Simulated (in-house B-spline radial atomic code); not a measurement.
**Tm¹⁹⁺: excited configurations**

Aim: the energies of several excited configurations of Tm¹⁹⁺ above a reference configuration, each from its own self-consistent run.

Method: Dirac-Hartree-Fock, average of configuration, Fermi nucleus, basis-set limit. Code: in-house B-spline radial atomic code version 1.

### 1 What is computed

```
element       : thulium (Z = 69)
charge        : +19
electrons     : 50
configuration : [Kr] 4d10 4f4
Hamiltonian   : Dirac-Coulomb
nucleus       : Fermi, rms radius 5.226 fm
```

Outer shells as boxes (Hund's rule):

[Kr] 4d10 4f4
```
[Kr] core
4d [↑↓][↑↓][↑↓][↑↓][↑↓]
4f [↑ ][↑ ][↑ ][↑ ][  ][  ][  ]
```

The boxes draw the filling by Hund's rule, which heavy ions in jj coupling don't follow; these runs average over all states of the configuration.

Settings, as recorded:

```ini
Z = 69
electrons = 50.0
configuration = [Kr] 4d10 4f4
hamiltonian = dirac
method = hf
spin_polarised = False
nucleus = fermi
rms_radius = 5.2256
mass_number = 169
atomic_mass = 168.934218956
speed_of_light = 137.035999084
```

This reference run was done before. Its total energy is -13443.197363 hartree, and its levels are (the highest eight at most):

| orbital | occupation | energy (eV) | <r> (bohr) |
| --- | --- | --- | --- |
| 3d5/2 | 6 | -2010.55 | 0.2010 |
| 4s1/2 | 2 | -970.50 | 0.4842 |
| 4p1/2 | 2 | -878.76 | 0.4891 |
| 4p3/2 | 4 | -826.32 | 0.5142 |
| 4d3/2 | 4 | -672.54 | 0.5239 |
| 4d5/2 | 6 | -662.32 | 0.5321 |
| 4f5/2 | 1.71429 | -484.18 | 0.5379 |
| 4f7/2 | 2.28571 | -482.22 | 0.5415 |

### 2 Run with [Kr] 4d8 4f4 6f2

Changes to the settings of step 1:

```diff
@@ -2,3 +2,3 @@
 electrons = 50.0
-configuration = [Kr] 4d10 4f4
+configuration = [Kr] 4d8 4f4 6f2
 hamiltonian = dirac
```

Main fields of the result record, rounded:

```text
{
  "status": "converged",
  "iterations": 9,
  "energy [hartree]": {"total": -13406.9481039, "kinetic": 14856.7141572, "nuclear": -32203.473476, "coulomb": 4194.56971192, "exact_exchange": -254.758496941},
  "breit [hartree]": {"gaunt": 14.99834, "retardation": -1.581684, "frequency_dependence": -0.2331119},
  "qed [hartree]": {"self_energy": 10.73526, "uehling": -1.868142, "wichmann_kroll": 0.06659036},
  "recoil [hartree]": 0.02774052,
  "total_with_corrections [hartree]": -13384.8031203,
  "orbitals [hartree, bohr; first row names the columns]": [
    ["name", "occ", "eps", "<r>"],
    ["1s1/2", 2.0, -2216.7889, 0.020009],
    ["2s1/2", 2.0, -396.17514, 0.084236],
    ["2p1/2", 2.0, -377.7485, 0.070161],
    ["2p3/2", 4.0, -341.64773, 0.077506],
    ["3s1/2", 2.0, -107.27279, 0.21946],
    ["3p1/2", 2.0, -99.19415, 0.20954],
    ["3p3/2", 4.0, -91.405323, 0.223],
    ["3d3/2", 4.0, -77.827371, 0.19675],
    ["3d5/2", 6.0, -76.147418, 0.20094],
    ["4s1/2", 2.0, -37.423283, 0.48004],
    ["4p1/2", 2.0, -34.001762, 0.48415],
    ["4p3/2", 4.0, -32.028482, 0.50839],
    ["4d3/2", 3.2, -26.477413, 0.51473],
    ["4d5/2", 4.8, -26.08992, 0.52252],
    ["4f5/2", 1.7143, -19.506143, 0.51924],
    ["4f7/2", 2.2857, -19.429071, 0.52251],
    ["6f5/2", 0.85714, -6.8069016, 1.9196],
    ["6f7/2", 1.1429, -6.794716, 1.9235]
  ],
  "sum_r [bohr^k]": {"-1": 466.7358, "1": 18.44683, "2": 15.27382},
  "energy_minus_base [hartree]": 36.249259,
  "energy_minus_base_with_corrections [hartree]": 36.2266264
}
```

Run time: 1.2 s. Hardware: 1 thread, shared host.

energy_minus_base is the energy less that of the reference run.

### 3 Configuration [Kr] 4d9 4f3 5g1 6p1

Changes to the settings of step 2:

```diff
@@ -2,3 +2,3 @@
 electrons = 50.0
-configuration = [Kr] 4d8 4f4 6f2
+configuration = [Kr] 4d9 4f3 5g1 6p1
 hamiltonian = dirac
```

Main fields:

```text
{
  "status": "converged",
  "iterations": 9,
  "energy [hartree]": {"total": -13417.7778406, "kinetic": 14868.3013907, "nuclear": -32242.5946308, "coulomb": 4212.87383484, "exact_exchange": -256.358435388},
  "breit [hartree]": {"gaunt": 15.02219, "retardation": -1.585084, "frequency_dependence": -0.2333204},
  "qed [hartree]": {"self_energy": 10.73554, "uehling": -1.868074, "wichmann_kroll": 0.06658816},
  "recoil [hartree]": 0.02777229,
  "total_with_corrections [hartree]": -13395.6122343,
  "orbitals [hartree, bohr; first row names the columns]": [
    ["name", "occ", "eps", "<r>"],
    ["1s1/2", 2.0, -2216.2248, 0.020009],
    ["2s1/2", 2.0, -395.70362, 0.084251],
    ["2p1/2", 2.0, -377.25581, 0.070175],
    ["2p3/2", 4.0, -341.16799, 0.077524],
    ["3s1/2", 2.0, -106.97813, 0.21951],
    ["3p1/2", 2.0, -98.889565, 0.2096],
    ["3p3/2", 4.0, -91.106923, 0.22306],
    ["3d3/2", 4.0, -77.507654, 0.1968],
    ["3d5/2", 6.0, -75.830954, 0.20099],
    ["4s1/2", 2.0, -37.148244, 0.47981],
    ["4p1/2", 2.0, -33.741077, 0.48385],
    ["4p3/2", 4.0, -31.763327, 0.50806],
    ["4d3/2", 3.6, -26.135991, 0.51467],
    ["4d5/2", 5.4, -25.747042, 0.52249],
    ["4f5/2", 1.2857, -19.232403, 0.51995],
    ["4f7/2", 1.7143, -19.154799, 0.52325],
    ["5g7/2", 0.44444, -8.4830446, 1.2399],
    ["5g9/2", 0.55556, -8.4821909, 1.2402],
    ["6p1/2", 0.33333, -9.215132, 1.6053],
    ["6p3/2", 0.66667, -8.9527691, 1.6531]
  ],
  "sum_r [bohr^k]": {"-1": 467.3027, "1": 17.47911, "2": 11.59121},
  "energy_minus_base [hartree]": 25.4195223,
  "energy_minus_base_with_corrections [hartree]": 25.4175124
}
```

Run time: 1.5 s. Hardware: 1 thread, shared host.

### 4 Energies above the reference

| net move | configuration | energy above the reference (eV) | with Breit, QED, recoil (eV) | largest <r> (bohr) |
| --- | --- | --- | --- | --- |
| 4d, 4f → 5g, 6p | [Kr] 4d9 4f3 5g1 6p1 | 691.70 | 691.65 | 1.65 |
| 2×4d → 2×6f | [Kr] 4d8 4f4 6f2 | 986.39 | 985.78 | 1.92 |

The energies run from 691.70 eV (4d, 4f → 5g, 6p) to 986.39 eV (2×4d → 2×6f). 2 of them lie more than 2 % above the ionisation threshold that Koopmans' theorem gives (482.22 eV), where such states can decay by emitting an electron. Two partly filled shells share a symmetry and can mix in the average, which may lower the energy, for: 2×4d → 2×6f. These are averages over configurations, without correlation, not spectroscopic levels.
